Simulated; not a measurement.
# C8H20GeO2: one molecule under many settings

How do the results and run time of C8H20GeO2 respond when the settings are drawn wide?

The runs use an electronic-structure code, Gaussian basis; the settings change from run to run.

## 1. The molecule

The geometry comes from an earlier relaxation with PBE0-D4 in a triple-zeta def2 set; it is a stationary point, not always the lowest conformer.

SMILES `C[O][Ge]([O]C)([CH](C)C)[CH](C)C`, 31 atoms, charge 0, spin multiplicity 1.

Atoms are counted from 1 here; the program's logs count them from 0.

Bond lengths: C1–O2 1.407 Å, C1–H12 1.094 Å, C1–H13 1.097 Å, C1–H14 1.095 Å, O2–Ge3 1.776 Å, Ge3–O4 1.790 Å, Ge3–C6 1.958 Å, Ge3–C9 1.967 Å, O4–C5 1.401 Å, C5–H15 1.099 Å, C5–H16 1.098 Å, C5–H17 1.094 Å, C6–C7 1.523 Å, C6–C8 1.524 Å, C6–H18 1.097 Å, C7–H19 1.095 Å, C7–H20 1.092 Å, C7–H21 1.094 Å and more. Angles: O2–C1–H12 108.3°, O2–C1–H13 111.4°, O2–C1–H14 112.3°, H12–C1–H13 107.9°, H12–C1–H14 108.3°, H13–C1–H14 108.5°, C1–O2–Ge3 122.2°, O2–Ge3–O4 102.9°, O2–Ge3–C6 104.6°, O2–Ge3–C9 111.7°, O4–Ge3–C6 111.4°, O4–Ge3–C9 109.5°, C6–Ge3–C9 115.8°, Ge3–O4–C5 121.6°, O4–C5–H15 112.9°, O4–C5–H16 112.2°, O4–C5–H17 108.4°, H15–C5–H16 107.8° and more.

## 2. r2SCAN/6-31G*

Set apart from the defaults: atoms shaken by 0.15 Å.

Contents of in.yaml:

```yaml
crystal:
  periodic: [false, false, false]
  atoms:
    - {symbol: C, position_ang: [-2.085034, 0.749648, -2.568682]}
    - {symbol: O, position_ang: [-1.524987, -0.332240, -1.491575]}
    - {symbol: Ge, position_ang: [-0.354080, -0.179984, -0.110129]}
    - {symbol: O, position_ang: [-0.681363, 1.426690, 0.307751]}
    - {symbol: C, position_ang: [-0.324311, 2.661808, 1.437700]}
    - {symbol: C, position_ang: [-0.769813, -1.540606, 1.373674]}
    - {symbol: C, position_ang: [-1.936366, -1.417130, 1.618712]}
    - {symbol: C, position_ang: [0.404892, -1.480109, 2.340572]}
    - {symbol: C, position_ang: [1.652082, 0.064942, -0.374860]}
    - {symbol: C, position_ang: [1.630549, 1.606863, -1.358727]}
    - {symbol: C, position_ang: [2.048466, -1.302037, -1.396243]}
    - {symbol: H, position_ang: [-2.862703, 0.381940, -2.931875]}
    - {symbol: H, position_ang: [-1.024168, 0.654457, -3.095123]}
    - {symbol: H, position_ang: [-2.098670, 1.698616, -1.661598]}
    - {symbol: H, position_ang: [1.005611, 2.347811, 1.215017]}
    - {symbol: H, position_ang: [-0.086331, 1.988127, 2.633260]}
    - {symbol: H, position_ang: [-0.632100, 3.155261, 1.329951]}
    - {symbol: H, position_ang: [-0.426332, -2.557774, 0.473627]}
    - {symbol: H, position_ang: [-2.076130, -2.259169, 2.289978]}
    - {symbol: H, position_ang: [-2.910493, -1.610673, 0.726976]}
    - {symbol: H, position_ang: [-2.052567, -0.501380, 2.079480]}
    - {symbol: H, position_ang: [0.130954, -2.223961, 2.912437]}
    - {symbol: H, position_ang: [-0.050319, -0.486598, 2.833246]}
    - {symbol: H, position_ang: [1.537762, -1.473238, 2.173286]}
    - {symbol: H, position_ang: [2.096570, 0.513055, 0.253002]}
    - {symbol: H, position_ang: [1.069842, 0.965340, -2.578970]}
    - {symbol: H, position_ang: [1.161815, 2.188057, -1.290769]}
    - {symbol: H, position_ang: [2.646619, 1.620627, -1.936301]}
    - {symbol: H, position_ang: [1.389517, -1.402679, -1.942238]}
    - {symbol: H, position_ang: [2.038351, -1.777815, -0.583732]}
    - {symbol: H, position_ang: [3.272101, -0.850988, -1.611725]}
basis:
  gaussian: {orbitals: "6-31G*"}
hamiltonian: {xc: {name: r2SCAN}}
```

Launch:

```sh
> dft run in.yaml --threads 11 --pin off --events-out ev --progress --plain --max-ram 166912MiB --backend cuda --devices 0, --max-vram 75GiB
```

What it wrote:

```text
Functional definition: r2SCAN
  name "r2SCAN"
  cite "Furness, Kaplan, Ning, Perdew & Sun, J. Phys. Chem. Lett. 11, 8208 (2020) doi:10.1021/acs.jpclett.0c02405"
  cite "Furness, Kaplan, Ning, Perdew & Sun, J. Phys. Chem. Lett. 11, 9248 (2020) doi:10.1021/acs.jpclett.0c03077"
  parent r2scan
  parameter k0 = 0.174
  parameter k1 = 0.065
  parameter a1 = 4.9479
  exchange = r2scan_x(k0 = k0, k1 = k1, a1 = a1)
  correlation = r2scan_c
2857 factors; their error is unknown
mean field evaluation 1: about -69150.6801 eV, gradient 1.1e2 eV
mean field evaluation 2: about -69100.6965 eV, gradient 1.8e2 eV
mean field evaluation 4: about -69180.2918 eV, gradient 1.6e1 eV
mean field evaluation 8: about -69180.8556 eV, gradient 1.8e-1 eV
mean field evaluation 16: about -69180.7024 eV, gradient 4.3e-3 eV
mean field -69180.70242692 eV, -2542.3439218249 hartree, gradient 2.4e-5 eV, S^2 0.000000; 0 other end points of the search recorded, 0 dependent functions left out
reference -69180.70243855 eV, -2542.3439222525 hartree; 58, 58 occupied and 167, 167 virtual orbitals, 2857 factors
Total energy: -69180.70243855 eV, -2542.3439222525 hartree
```

Wall time 1.9 s (1 × H100 with 11 threads, shared host); peak host memory 2 GiB.

## 3. r2SCAN50/def2-TZVPP

Set apart from the defaults: multiplicity 3, density fitting with cc-pVTZ-jkfit, D4 dispersion, the search for lower states set to full.

Contents of in.yaml:

```yaml
crystal:
  periodic: [false, false, false]
  atoms:
    - {symbol: C, position_ang: [-1.884979, 0.602302, -2.342229]}
    - {symbol: O, position_ang: [-1.401538, -0.401697, -1.482465]}
    - {symbol: Ge, position_ang: [-0.318667, -0.042633, -0.121747]}
    - {symbol: O, position_ang: [-0.970123, 1.499588, 0.512260]}
    - {symbol: C, position_ang: [-0.238648, 2.292704, 1.406664]}
    - {symbol: C, position_ang: [-0.606988, -1.513092, 1.138057]}
    - {symbol: C, position_ang: [-2.060625, -1.538398, 1.590766]}
    - {symbol: C, position_ang: [0.359949, -1.447206, 2.313963]}
    - {symbol: C, position_ang: [1.536512, 0.222598, -0.718478]}
    - {symbol: C, position_ang: [1.644275, 1.364386, -1.720583]}
    - {symbol: C, position_ang: [2.089300, -1.080359, -1.284579]}
    - {symbol: H, position_ang: [-2.853321, 0.280182, -2.735760]}
    - {symbol: H, position_ang: [-1.210587, 0.760241, -3.193025]}
    - {symbol: H, position_ang: [-2.024699, 1.558409, -1.827678]}
    - {symbol: H, position_ang: [0.807253, 2.430310, 1.099660]}
    - {symbol: H, position_ang: [-0.237985, 1.877354, 2.423197]}
    - {symbol: H, position_ang: [-0.703146, 3.282043, 1.451549]}
    - {symbol: H, position_ang: [-0.401188, -2.422111, 0.560374]}
    - {symbol: H, position_ang: [-2.242915, -2.386124, 2.259852]}
    - {symbol: H, position_ang: [-2.742087, -1.622817, 0.742182]}
    - {symbol: H, position_ang: [-2.319893, -0.625315, 2.133777]}
    - {symbol: H, position_ang: [0.219513, -2.305982, 2.978564]}
    - {symbol: H, position_ang: [0.196866, -0.547964, 2.915220]}
    - {symbol: H, position_ang: [1.406097, -1.447351, 1.995751]}
    - {symbol: H, position_ang: [2.108376, 0.484812, 0.180050]}
    - {symbol: H, position_ang: [1.114641, 1.124704, -2.646216]}
    - {symbol: H, position_ang: [1.225197, 2.296528, -1.334620]}
    - {symbol: H, position_ang: [2.690801, 1.550799, -1.984450]}
    - {symbol: H, position_ang: [1.508328, -1.411494, -2.150113]}
    - {symbol: H, position_ang: [2.076932, -1.889745, -0.549724]}
    - {symbol: H, position_ang: [3.125646, -0.951869, -1.614419]}
basis:
  gaussian: {orbitals: def2-TZVPP, fitting: {mean_field: cc-pVTZ-jkfit}}
magnetization: {spin_polarized: true, initial_magnetization: 2}
hamiltonian: {xc: {name: r2SCAN50}, dispersion: d4}
scf: {lower_state_search: full}
output: {forces: true}
```

Same command.

What it wrote, cut to the lines that bear on the results:

```text
Functional definition: r2SCAN50
  name "r2SCAN50"
  cite "Bursch, Neugebauer, Ehlert & Grimme, J. Chem. Phys. 156, 134105 (2022) doi:10.1063/5.0086040"
  cite "Furness, Kaplan, Ning, Perdew & Sun, J. Phys. Chem. Lett. 11, 8208 (2020) doi:10.1021/acs.jpclett.0c02405"
  cite "Furness, Kaplan, Ning, Perdew & Sun, J. Phys. Chem. Lett. 11, 9248 (2020) doi:10.1021/acs.jpclett.0c03077"
  parent r2scan
[...]
1597 factors; integrals over basis functions are off by at most 6.9e-1 eV
[...]
mean field -69223.43001128 eV, -2543.9141315884 hartree, gradient 2.5e-5 eV, S^2 2.016267; 14 other end points of the search recorded, 0 dependent functions left out
[...]
reference -69223.43002456 eV, -2543.9141320765 hartree; 59, 57 occupied and 579, 581 virtual orbitals, 1597 factors
Total energy: -69223.75404392 eV, -2543.9260395683 hartree
[...]
Atom 21 at     0.219513    -2.305982     2.978564 Å, force    -0.046293     0.117872    -0.281415 eV/Å
Atom 22 at     0.196866    -0.547964     2.915220 Å, force     0.021015    -0.190432    -0.261070 eV/Å
Atom 23 at     1.406097    -1.447351     1.995751 Å, force    -0.316447     0.027007     0.067781 eV/Å
Atom 24 at     2.108376     0.484812     0.180050 Å, force    -0.465881    -0.124262    -0.237180 eV/Å
Atom 25 at     1.114641     1.124704    -2.646216 Å, force     0.160930     0.067082     0.270880 eV/Å
Atom 26 at     1.225197     2.296528    -1.334620 Å, force     0.089426    -0.202030    -0.069031 eV/Å
Atom 27 at     2.690801     1.550799    -1.984450 Å, force    -0.316685    -0.082569     0.102074 eV/Å
Atom 28 at     1.508328    -1.411494    -2.150113 Å, force     0.172556     0.120327     0.244341 eV/Å
Atom 29 at     2.076932    -1.889745    -0.549724 Å, force    -0.005062     0.263878    -0.166179 eV/Å
Atom 30 at     3.125646    -0.951869    -1.614419 Å, force    -0.232176    -0.072178     0.067030 eV/Å
Dipole moment:     0.294911     0.351136     0.067009 e Å
```

Wall time 27 s (1 × H100 with 11 threads, shared host); peak host memory 2 GiB.

Largest force 4.248 eV/Å, dipole 2.23 D, ⟨S²⟩ 2.016.

## 4. wB97/def2-SVPD

Set apart from the defaults: multiplicity 3.

Changes to in.yaml since step 3:

```diff
@@ -35,6 +35,4 @@
 basis:
-  gaussian: {orbitals: def2-TZVPP, fitting: {mean_field: cc-pVTZ-jkfit}}
+  gaussian: {orbitals: def2-SVPD}
 magnetization: {spin_polarized: true, initial_magnetization: 2}
-hamiltonian: {xc: {name: r2SCAN50}, dispersion: d4}
-scf: {lower_state_search: full}
-output: {forces: true}
+hamiltonian: {xc: {name: wB97}}
```

Launched as before.

What it wrote, cut to the lines that bear on the results:

```text
Functional definition: wB97
  name "wB97"
  cite "Chai & Head-Gordon, J. Chem. Phys. 128, 084106 (2008) doi:10.1063/1.2834918"
  cite "Becke, J. Chem. Phys. 107, 8554 (1997) doi:10.1063/1.475007"
[...]
  # The coefficients of nought are those of the uniform gas.
[...]
      + integral(e_c_pw_opposite_spin*poly(b97_u_opposite, 1, cos1, cos2, cos3, cos4))
3411 factors; their error is unknown
1606 factors; integrals over basis functions are off by at most 5.7e-6 eV
[...]
mean field -69215.41194201 eV, -2543.6194729777 hartree, gradient 5.0e-6 eV, S^2 2.015805; 6 other end points of the search recorded, 0 dependent functions left out
reference -69215.41193653 eV, -2543.6194727764 hartree; 59, 57 occupied and 345, 347 virtual orbitals, 3411 factors
Total energy: -69215.41193653 eV, -2543.6194727764 hartree
```

Wall time 11 s (1 × H100 with 11 threads, shared host); peak host memory 2 GiB.

⟨S²⟩ 2.016.

## 5. PBE-QIDH/def2-mTZVPP

This run has atoms shaken by 0.08 Å, a grid of angular degree 11, a point charge of 0.50 e beside it, the search for lower states set to off.

Contents of in.yaml:

```yaml
crystal:
  periodic: [false, false, false]
  atoms:
    - {symbol: C, position_ang: [-1.816906, 0.585638, -2.346245]}
    - {symbol: O, position_ang: [-1.374419, -0.474892, -1.382327]}
    - {symbol: Ge, position_ang: [-0.352626, -0.014831, -0.138990]}
    - {symbol: O, position_ang: [-0.933025, 1.499518, 0.500841]}
    - {symbol: C, position_ang: [-0.247889, 2.305173, 1.448842]}
    - {symbol: C, position_ang: [-0.516685, -1.445174, 1.067326]}
    - {symbol: C, position_ang: [-1.864103, -1.476806, 1.569240]}
    - {symbol: C, position_ang: [0.380618, -1.435614, 2.282523]}
    - {symbol: C, position_ang: [1.536838, 0.179704, -0.790370]}
    - {symbol: C, position_ang: [1.621880, 1.338883, -1.767277]}
    - {symbol: C, position_ang: [2.155760, -1.105380, -1.282120]}
    - {symbol: H, position_ang: [-2.901823, 0.246052, -2.683124]}
    - {symbol: H, position_ang: [-1.129487, 0.950569, -3.151464]}
    - {symbol: H, position_ang: [-1.908796, 1.668840, -1.777796]}
    - {symbol: H, position_ang: [0.877768, 2.513426, 1.152664]}
    - {symbol: H, position_ang: [-0.197141, 1.762709, 2.412050]}
    - {symbol: H, position_ang: [-0.601159, 3.246970, 1.506914]}
    - {symbol: H, position_ang: [-0.405143, -2.375282, 0.443196]}
    - {symbol: H, position_ang: [-2.293100, -2.509654, 2.244944]}
    - {symbol: H, position_ang: [-2.742641, -1.767956, 0.615596]}
    - {symbol: H, position_ang: [-2.446352, -0.697073, 2.158354]}
    - {symbol: H, position_ang: [0.178422, -2.307380, 3.022604]}
    - {symbol: H, position_ang: [0.224713, -0.683006, 3.025228]}
    - {symbol: H, position_ang: [1.299410, -1.452369, 2.030495]}
    - {symbol: H, position_ang: [2.031597, 0.453116, 0.235508]}
    - {symbol: H, position_ang: [1.221790, 1.001133, -2.680768]}
    - {symbol: H, position_ang: [1.150790, 2.265223, -1.375362]}
    - {symbol: H, position_ang: [2.925838, 1.616202, -1.994585]}
    - {symbol: H, position_ang: [1.534753, -1.549085, -2.172758]}
    - {symbol: H, position_ang: [1.991334, -1.879565, -0.515839]}
    - {symbol: H, position_ang: [3.051939, -1.023438, -1.658484]}
basis:
  gaussian: {orbitals: def2-mTZVPP, final_grid: {core_spheres: 5, valence_spheres: 4, degree: 11}, point_charges: [{charge: 0.50, position_ang: [6.102, -0.029, -0.843]}]}
hamiltonian: {xc: {name: PBE-QIDH}}
scf: {lower_state_search: off}
output: {forces: true}
```

Same command.

What it wrote, cut to the lines that bear on the results:

```text
Functional definition: PBE-QIDH
  name "PBE-QIDH"
  cite "Brémond, Sancho-García, Pérez-Jiménez & Adamo, J. Chem. Phys. 141, 031101 (2014) doi:10.1063/1.4890314"
  cite "Perdew, Burke & Ernzerhof, Phys. Rev. Lett. 77, 3865 (1996) doi:10.1103/PhysRevLett.77.3865"
[...]
3133 factors; integrals over basis functions are off by at most 1.4e-3 eV
[...]
mean field -69180.51108060 eV, -2542.3368899774 hartree, gradient 3.6e-6 eV, S^2 0.000000; 0 other end points of the search recorded, 0 dependent functions left out
19 core orbitals not correlated: weight in the atoms' cores, before any rotation towards them, 1.000 or more for the frozen orbitals, at most 0.000 for the correlated occupied ones
reference -69180.51108899 eV, -2542.3368902857 hartree; 39, 39 occupied and 278, 278 virtual orbitals, 3133 factors
second order -57.65981061 eV of doubles, -0.00000000 eV of singles
[...]
Atom 22 at     0.224713    -0.683006     3.025228 Å, force    -0.336581     1.386126    -0.314262 eV/Å
Atom 23 at     1.299410    -1.452369     2.030495 Å, force     6.897259    -0.138492    -1.487356 eV/Å
Atom 24 at     2.031597     0.453116     0.235508 Å, force    -0.403888    -0.238888    -1.873292 eV/Å
Atom 25 at     1.221790     1.001133    -2.680768 Å, force    -0.505936     0.116591    -1.324412 eV/Å
Atom 26 at     1.150790     2.265223    -1.375362 Å, force     0.370689    -0.692946    -0.517973 eV/Å
Atom 27 at     2.925838     1.616202    -1.994585 Å, force    -4.130018    -0.675934     0.543241 eV/Å
Atom 28 at     1.534753    -1.549085    -2.172758 Å, force     0.937054     1.022942     1.496731 eV/Å
Atom 29 at     1.991334    -1.879565    -0.515839 Å, force     0.856309     0.209807    -0.249798 eV/Å
Atom 30 at     3.051939    -1.023438    -1.658484 Å, force     5.203450     0.480687    -1.446161 eV/Å
Dipole moment:    -0.019454     0.178222     0.140268 e Å
Checks for a lower state left out: starts, cluster_reference, orbital_swaps, neighbouring_geometries, increment
```

Wall time 4 s (1 × H100 with 11 threads, shared host); peak host memory 2.5 GiB.

Largest force 10.354 eV/Å, dipole 1.09 D.

## 6. CCSD/STO-3G

Set apart from the defaults: charge +1, multiplicity 2, restricted open-shell orbitals.

Contents of in.yaml:

```yaml
crystal:
  periodic: [false, false, false]
  atoms:
    - {symbol: C, position_ang: [-1.884979, 0.602302, -2.342229]}
    - {symbol: O, position_ang: [-1.401538, -0.401697, -1.482465]}
    - {symbol: Ge, position_ang: [-0.318667, -0.042633, -0.121747]}
    - {symbol: O, position_ang: [-0.970123, 1.499588, 0.512260]}
    - {symbol: C, position_ang: [-0.238648, 2.292704, 1.406664]}
    - {symbol: C, position_ang: [-0.606988, -1.513092, 1.138057]}
    - {symbol: C, position_ang: [-2.060625, -1.538398, 1.590766]}
    - {symbol: C, position_ang: [0.359949, -1.447206, 2.313963]}
    - {symbol: C, position_ang: [1.536512, 0.222598, -0.718478]}
    - {symbol: C, position_ang: [1.644275, 1.364386, -1.720583]}
    - {symbol: C, position_ang: [2.089300, -1.080359, -1.284579]}
    - {symbol: H, position_ang: [-2.853321, 0.280182, -2.735760]}
    - {symbol: H, position_ang: [-1.210587, 0.760241, -3.193025]}
    - {symbol: H, position_ang: [-2.024699, 1.558409, -1.827678]}
    - {symbol: H, position_ang: [0.807253, 2.430310, 1.099660]}
    - {symbol: H, position_ang: [-0.237985, 1.877354, 2.423197]}
    - {symbol: H, position_ang: [-0.703146, 3.282043, 1.451549]}
    - {symbol: H, position_ang: [-0.401188, -2.422111, 0.560374]}
    - {symbol: H, position_ang: [-2.242915, -2.386124, 2.259852]}
    - {symbol: H, position_ang: [-2.742087, -1.622817, 0.742182]}
    - {symbol: H, position_ang: [-2.319893, -0.625315, 2.133777]}
    - {symbol: H, position_ang: [0.219513, -2.305982, 2.978564]}
    - {symbol: H, position_ang: [0.196866, -0.547964, 2.915220]}
    - {symbol: H, position_ang: [1.406097, -1.447351, 1.995751]}
    - {symbol: H, position_ang: [2.108376, 0.484812, 0.180050]}
    - {symbol: H, position_ang: [1.114641, 1.124704, -2.646216]}
    - {symbol: H, position_ang: [1.225197, 2.296528, -1.334620]}
    - {symbol: H, position_ang: [2.690801, 1.550799, -1.984450]}
    - {symbol: H, position_ang: [1.508328, -1.411494, -2.150113]}
    - {symbol: H, position_ang: [2.076932, -1.889745, -0.549724]}
    - {symbol: H, position_ang: [3.125646, -0.951869, -1.614419]}
basis:
  gaussian: {orbitals: STO-3G}
total_charge: 1
magnetization: {spin_polarized: false, initial_magnetization: 1}
hamiltonian: {xc: {name: HF}}
correlation: {method: ccsd}
```

Launched as before.

What it wrote, cut to the lines that bear on the results:

```text
Functional definition: HF
  name "HF"
  cite "Fock, Z. Phys. 61, 126 (1930) doi:10.1007/BF01340294"
  parent pbe
[...]
1196 factors; integrals over basis functions are off by at most 4.5e-5 eV
[...]
mean field -68306.90063307 eV, -2510.2322981853 hartree, gradient 2.8e-6 eV, S^2 0.750000; 7 other end points of the search recorded, 0 dependent functions left out
[...]
determinant -68306.90063307 eV, -2510.2322981853 hartree, with singles and doubles -68325.34035049 eV, -2510.9099453016 hartree
determinant -68306.79581655 eV, -2510.2284462490 hartree, with singles and doubles -68325.26714694 eV, -2510.9072551204 hartree
determinant -68306.90063307 eV, -2510.2322981853 hartree, with singles and doubles -68325.37288248 eV, -2510.9111408299 hartree
determinant -68306.79581655 eV, -2510.2284462490 hartree, with singles and doubles -68325.28766355 eV, -2510.9080090920 hartree
19 core orbitals not correlated: weight in the atoms' cores, before any rotation towards them, 1.000 or more for the frozen orbitals, at most 0.000 for the correlated occupied ones
reference -68306.90063307 eV, -2510.2322981853 hartree; 39, 38 occupied and 30, 31 virtual orbitals, 1196 factors
second order -13.98071042 eV of doubles, -0.03208306 eV of singles
cycle   1  -18.47225966 eV  change   -1.0e-5 eV  update   4.9e-6
Total energy: -68325.37289273 eV, -2510.9111412068 hartree
```

It took 3.4 s on 1 × H100 with 11 threads, shared host; peak host memory 2 GiB.

T1 0.023.

## 7. PBEsol/aug-cc-pVTZ

This run has unrestricted orbitals, a grid of angular degree 11.

Changes to in.yaml since step 6:

```diff
@@ -35,6 +35,5 @@
 basis:
-  gaussian: {orbitals: STO-3G}
-total_charge: 1
-magnetization: {spin_polarized: false, initial_magnetization: 1}
-hamiltonian: {xc: {name: HF}}
-correlation: {method: ccsd}
+  gaussian: {orbitals: aug-cc-pVTZ, final_grid: {core_spheres: 5, valence_spheres: 4, degree: 11}}
+magnetization: {spin_polarized: true, initial_magnetization: 0}
+hamiltonian: {xc: {name: PBEsol}}
+output: {forces: true}
```

The command is unchanged.

What it wrote, cut to the lines that bear on the results:

```text
Functional definition: PBEsol
  name "PBEsol"
  cite "Perdew et al., Phys. Rev. Lett. 100, 136406 (2008) doi:10.1103/PhysRevLett.100.136406"
  cite "Perdew, Burke & Ernzerhof, Phys. Rev. Lett. 77, 3865 (1996) doi:10.1103/PhysRevLett.77.3865"
  parent pbesol
[...]
3729 factors; their error is unknown
[...]
mean field -69124.27717095 eV, -2540.2703319146 hartree, gradient 2.3e-5 eV, S^2 0.000000; 0 other end points of the search recorded, 0 dependent functions left out
[...]
reference -69124.27731578 eV, -2540.2703372370 hartree; 58, 58 occupied and 921, 921 virtual orbitals, 3729 factors
Total energy: -69124.27731578 eV, -2540.2703372370 hartree
Atom 0 at    -1.884979     0.602302    -2.342229 Å, force     0.296663    -0.044388     0.066035 eV/Å
Atom 1 at    -1.401538    -0.401697    -1.482465 Å, force    -0.072745    -0.345914    -0.043698 eV/Å
[...]
Atom 21 at     0.219513    -2.305982     2.978564 Å, force    -0.159752    -0.220910     0.174420 eV/Å
Atom 22 at     0.196866    -0.547964     2.915220 Å, force    -0.195810     0.244228     0.121216 eV/Å
Atom 23 at     1.406097    -1.447351     1.995751 Å, force     0.301326    -0.001324    -0.056730 eV/Å
Atom 24 at     2.108376     0.484812     0.180050 Å, force     0.265995     0.186843     0.352144 eV/Å
Atom 25 at     1.114641     1.124704    -2.646216 Å, force    -0.241417     0.067558    -0.426680 eV/Å
Atom 26 at     1.225197     2.296528    -1.334620 Å, force    -0.131720     0.233033     0.099140 eV/Å
Atom 27 at     2.690801     1.550799    -1.984450 Å, force     0.352235     0.008721    -0.088867 eV/Å
Atom 28 at     1.508328    -1.411494    -2.150113 Å, force    -0.216663    -0.075161    -0.260321 eV/Å
Atom 29 at     2.076932    -1.889745    -0.549724 Å, force    -0.048812    -0.219307     0.244923 eV/Å
Atom 30 at     3.125646    -0.951869    -1.614419 Å, force     0.185241     0.117520    -0.083244 eV/Å
Dipole moment:     0.367916     0.020031     0.142699 e Å
```

It took 7.5 s on 1 × H100 with 11 threads, shared host; peak host memory 2 GiB.

Largest force 0.571 eV/Å, dipole 1.90 D, ⟨S²⟩ 0.000.

(Part 1 of 2 ends here.)

Hardware for the timed runs behind this: one NVIDIA H100 GPU, with 11 threads (processor not recorded). The program was a development build.
